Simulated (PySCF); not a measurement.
# GaBr (SMILES [Ga][Br]) at 6 levels

Aim: a comparison of 6 runs (HF/3-21G, BHLYP/aug-cc-pVTZ, PBE/aug-cc-pVTZ, revPBE/aug-cc-pVTZ, wB97M-V/aug-cc-pVTZ, wB97X/aug-cc-pVTZ) of GaBr. 

The calculation is run with PySCF 2.14.0.

2 further runs of the same task are left out: 2 set aside as unsound or not needed. Runs told in other sessions of the task aren't counted.

## Step 1: Starting point

GaBr has 2 atoms, charge 0, and is taken as a singlet. SMILES: `[Ga][Br]`. The Ga1–Br2 distance was set to 2.762 Å, away from the relaxed value.

Bond lengths: Ga1–Br2 2.762 Å.

## Step 2: The energy at HF/3-21G (run 1)

run.py

```python
from pyscf import gto

mol = gto.M(
    atom=[
    ('Ga', (0.000000, 0.000000, -0.360250)),
    ('Br', (0.000000, 0.000000, 2.401950)),
],
    spin=0,
    max_memory=1860,
    verbose=3,
    basis='3-21g',
    charge=0,
)

mf = mol.RHF()
mf.conv_tol = 1e-10
mf.kernel()
if not mf.converged:
    mf = mf.newton().run(mf.mo_coeff, mf.mo_occ)

etot = mf.e_tot
print('E(%s) = %.9f' % ('HF', etot))
```

Started as:

```sh
$ OMP_NUM_THREADS=1 python run.py
```

Standard output:

```text
<dir> SyntaxWarning: invalid escape sequence '\W'
  S = {(paw_set(r)[0], bool(re.search(r"spin_orbit\W+true|paw_fr", str((r.get("files") or {}).get("input") or "")) or re.search("(?i)spin.orbit\W+(value\W+)?(true|yes)|value\W+spin-orbit", json.dumps(r.get("inputs"), default=str)))) for r in records}
converged SCF energy = -4473.92975468458
E(HF) = -4473.929754685
```

Wall time 0.87 s (1 thread of Arm Neoverse V1, shared host); peak memory 0.11 GiB.

## Step 3: The energy at BHLYP/aug-cc-pVTZ (run 2)

calc.py

```python
from pyscf import gto, dft

mol = gto.M(
    atom=[
    ('Ga', (0.000000, 0.000000, -0.360250)),
    ('Br', (0.000000, 0.000000, 2.401950)),
],
    max_memory=1860,
    verbose=3,
    basis='aug-cc-pvtz',
    spin=0,
    charge=0,
)

ks = dft.RKS(mol, xc='bhandhlyp')
ks.conv_tol = 1e-10
ks.grids.level = 5
ks.kernel()
if not ks.converged:
    ks = ks.newton().run(ks.mo_coeff, ks.mo_occ)

energy = ks.e_tot
print(f'total energy: {energy:.8f} hartree')
```

Started as:

```sh
$ OMP_NUM_THREADS=1 python calc.py
```

Standard output:

```text
<dir> SyntaxWarning: invalid escape sequence '\W'
  S = {(paw_set(r)[0], bool(re.search(r"spin_orbit\W+true|paw_fr", str((r.get("files") or {}).get("input") or "")) or re.search("(?i)spin.orbit\W+(value\W+)?(true|yes)|value\W+spin-orbit", json.dumps(r.get("inputs"), default=str)))) for r in records}
converged SCF energy = -4499.11594950135
total energy: -4499.11594950 hartree
```

It took 32 s on 1 thread of Arm Neoverse V1, shared host; peak memory 0.61 GiB.

## Step 4: The energy at PBE/aug-cc-pVTZ (run 3)

job.py

```python
from pyscf import gto, dft

molecule = gto.Mole()
molecule.atom = 'Ga 0.000000 0.000000 -0.360250; Br 0.000000 0.000000 2.401950'
molecule.max_memory = 1860
molecule.verbose = 3
molecule.spin = 0
molecule.basis = 'aug-cc-pvtz'
molecule.charge = 0
molecule.build()

mf = dft.RKS(molecule)
mf.xc = 'pbe'
mf.conv_tol = 1e-10
mf.grids.level = 5
mf.kernel()
if not mf.converged:
    mf = mf.newton().run(mf.mo_coeff, mf.mo_occ)

e_final = mf.e_tot
print(f'total energy: {e_final:.8f} hartree')
```

Started as:

```sh
$ OMP_NUM_THREADS=1 python job.py
```

Standard output:

```text
<dir> SyntaxWarning: invalid escape sequence '\W'
  S = {(paw_set(r)[0], bool(re.search(r"spin_orbit\W+true|paw_fr", str((r.get("files") or {}).get("input") or "")) or re.search("(?i)spin.orbit\W+(value\W+)?(true|yes)|value\W+spin-orbit", json.dumps(r.get("inputs"), default=str)))) for r in records}
converged SCF energy = -4498.46806943564
total energy: -4498.46806944 hartree
```

It took 21 s on 1 thread of Arm Neoverse V1, shared host; peak memory 0.61 GiB.

Runs 4 to 5 aren't shown in full; the table further down has their settings and results.

## Step 5: A single-point energy at wB97X/aug-cc-pVTZ (run 6)

geometry.xyz

```xyz
2
BrGa
Ga     0.000000     0.000000    -0.360250
Br     0.000000     0.000000     2.401950
```

calc.py

```python
from pyscf import gto, dft

mol = gto.M(
    atom='geometry.xyz',
    basis='aug-cc-pvtz',
    max_memory=1860,
    verbose=4,
)

mf = dft.RKS(mol, xc='wb97x')
mf.conv_tol = 1e-10
mf.grids.level = 5
mf.kernel()
if not mf.converged:
    mf = mf.newton().run(mf.mo_coeff, mf.mo_occ)

energy = mf.e_tot
print('E(%s) = %.9f' % ('WB97X', energy))
```

Started as:

```sh
$ OMP_NUM_THREADS=1 python calc.py
```

Standard output:

```text
<dir> SyntaxWarning: invalid escape sequence '\W'
  S = {(paw_set(r)[0], bool(re.search(r"spin_orbit\W+true|paw_fr", str((r.get("files") or {}).get("input") or "")) or re.search("(?i)spin.orbit\W+(value\W+)?(true|yes)|value\W+spin-orbit", json.dumps(r.get("inputs"), default=str)))) for r in records}

PySCF version 2.14.0

[INPUT] num. atoms = 2
[INPUT] num. electrons = 66
[INPUT] charge = 0
[INPUT] spin (= nelec alpha-beta = 2S) = 0
[INPUT] symmetry False subgroup None
[INPUT] Mole.unit = angstrom
[INPUT] Symbol           X                Y                Z      unit          X                Y                Z       unit  Magmom
[INPUT]  1 Ga     0.000000000000   0.000000000000  -0.360250000000 AA    0.000000000000   0.000000000000  -0.680773836375 Bohr   0.0
[INPUT]  2 Br     0.000000000000   0.000000000000   2.401950000000 AA    0.000000000000   0.000000000000   4.539027664899 Bohr   0.0

nuclear repulsion = 207.8623104222
number of shells = 28
number of NR pGTOs = 254
number of NR cGTOs = 118
basis = aug-cc-pvtz
ecp = {}

******** <class 'pyscf.dft.rks.RKS'> ********
method = RKS
initial guess = minao
damping factor = 0
level_shift factor = 0
DIIS = <class 'pyscf.scf.diis.CDIIS'>
diis_start_cycle = 1
diis_space = 8
diis_damp = 0
SCF conv_tol = 1e-10
SCF conv_tol_grad = None
SCF max_cycles = 50
direct_scf = True
direct_scf_tol = 1e-13
XC library pyscf.dft.libxc version 7.0.0
    S. Lehtola, C. Steigemann, M. J.T. Oliveira, and M. A.L. Marques.,  SoftwareX 7, 1–5 (2018)
XC functionals = wb97x
radial grids:
    Treutler-Ahlrichs [JCP 102, 346 (1995); DOI:10.1063/1.469408] (M4) radial grids

becke partition: Becke, JCP 88, 2547 (1988); DOI:10.1063/1.454033
pruning grids: <function nwchem_prune>
grids dens level: 5
symmetrized grids: False
atomic radii adjust function: <function treutler_atomic_radii_adjust>
small_rho_cutoff = 0
Set gradient conv threshold to 1e-05
Initial guess from minao.
tot grids = 90016
init E= -4497.43467384354
  HOMO = -0.319208143964663  LUMO = -0.019881993856112  gap/eV = 8.14508
cycle= 1 E= -4499.15230246316  delta_E= -1.72  |g|= 0.419  |ddm|= 1.33
  HOMO = -0.268031032318833  LUMO = -0.0650564156686169  gap/eV = 5.52322
cycle= 2 E= -4499.18473863073  delta_E= -0.0324  |g|= 0.372  |ddm|= 0.953
  HOMO = -0.340953178437999  LUMO = -0.0313222794403411  gap/eV = 8.42549
cycle= 3 E= -4499.21358522166  delta_E= -0.0288  |g|= 0.0465  |ddm|= 0.377
  HOMO = -0.347285265042754  LUMO = -0.0257882259533991  gap/eV = 8.74838
cycle= 4 E= -4499.2138269101  delta_E= -0.000242  |g|= 0.00905  |ddm|= 0.0427
  HOMO = -0.349736913839022  LUMO = -0.0230094331653863  gap/eV = 8.89071
cycle= 5 E= -4499.21387716885  delta_E= -5.03e-05  |g|= 0.00347  |ddm|= 0.0225
  HOMO = -0.348960713322065  LUMO = -0.0230160063338252  gap/eV = 8.86941
cycle= 6 E= -4499.21388282872  delta_E= -5.66e-06  |g|= 0.00113  |ddm|= 0.00584
  HOMO = -0.349006583135824  LUMO = -0.0230415136184671  gap/eV = 8.86996
cycle= 7 E= -4499.21388431405  delta_E= -1.49e-06  |g|= 0.000369  |ddm|= 0.00342
  HOMO = -0.348975370184252  LUMO = -0.0230669182475624  gap/eV = 8.86842
cycle= 8 E= -4499.21388452541  delta_E= -2.11e-07  |g|= 0.000111  |ddm|= 0.00131
  HOMO = -0.348956353932485  LUMO = -0.0230526088781077  gap/eV = 8.86829
cycle= 9 E= -4499.21388454132  delta_E= -1.59e-08  |g|= 3.2e-05  |ddm|= 0.000322
  HOMO = -0.348953786549204  LUMO = -0.0230518593479022  gap/eV = 8.86824
cycle= 10 E= -4499.21388454267  delta_E= -1.36e-09  |g|= 4.73e-06  |ddm|= 0.000113
  HOMO = -0.348953267479764  LUMO = -0.0230524261833026  gap/eV = 8.86821
cycle= 11 E= -4499.21388454269  delta_E= -2e-11  |g|= 2.16e-06  |ddm|= 1.77e-05
  HOMO = -0.348953587794072  LUMO = -0.0230521483576554  gap/eV = 8.86823
Extra cycle  E= -4499.2138845427  delta_E= -1.82e-12  |g|= 1.7e-06  |ddm|= 5.54e-06
converged SCF energy = -4499.2138845427
E(WB97X) = -4499.213884543
```

Run time: 72 s. Hardware: 1 thread of Arm Neoverse V1, shared host; peak memory 0.61 GiB.

## Step 6: All runs side by side

```csv
run,level,integration grid,nlc grid,energy (Eh),dipole moment (D),HOMO energy (eV),LUMO energy (eV),wall time
1,HF/3-21G,–,–,-4473.929755,5.60,-9.08,0.24,0.87 s
2,BHLYP/aug-cc-pVTZ,5,–,-4499.115950,5.52,-8.29,-1.71,32 s
3,PBE/aug-cc-pVTZ,5,–,-4498.468069,4.80,-6.22,-3.07,21 s
4,revPBE/aug-cc-pVTZ,5,–,-4498.786989,4.79,-6.16,-3.00,16 s
5,wB97M-V/aug-cc-pVTZ,5,1,-4498.899464,5.49,-9.39,-0.81,100 s
6,wB97X/aug-cc-pVTZ,5,–,-4499.213885,5.54,-9.50,-0.63,72 s
```

## Step 7: What came out

```
            quantity           value
 run 6: total energy  -4499.21388 Eh
run 6: dipole moment          5.54 D
  run 6: HOMO energy        -9.50 eV
  run 6: LUMO energy        -0.63 eV
run 6: HOMO–LUMO gap         8.87 eV
```

The dipole moment (its size) runs from 4.79 D (revPBE/aug-cc-pVTZ) to 5.60 D (HF/3-21G). The two ends differ in method and basis. The HOMO–LUMO gap runs from 3.15 eV (PBE/aug-cc-pVTZ) to 9.31 eV (HF/3-21G). Totals of different functionals can't be ranked against each other. All runs together took 4 min, the longest 100 s.
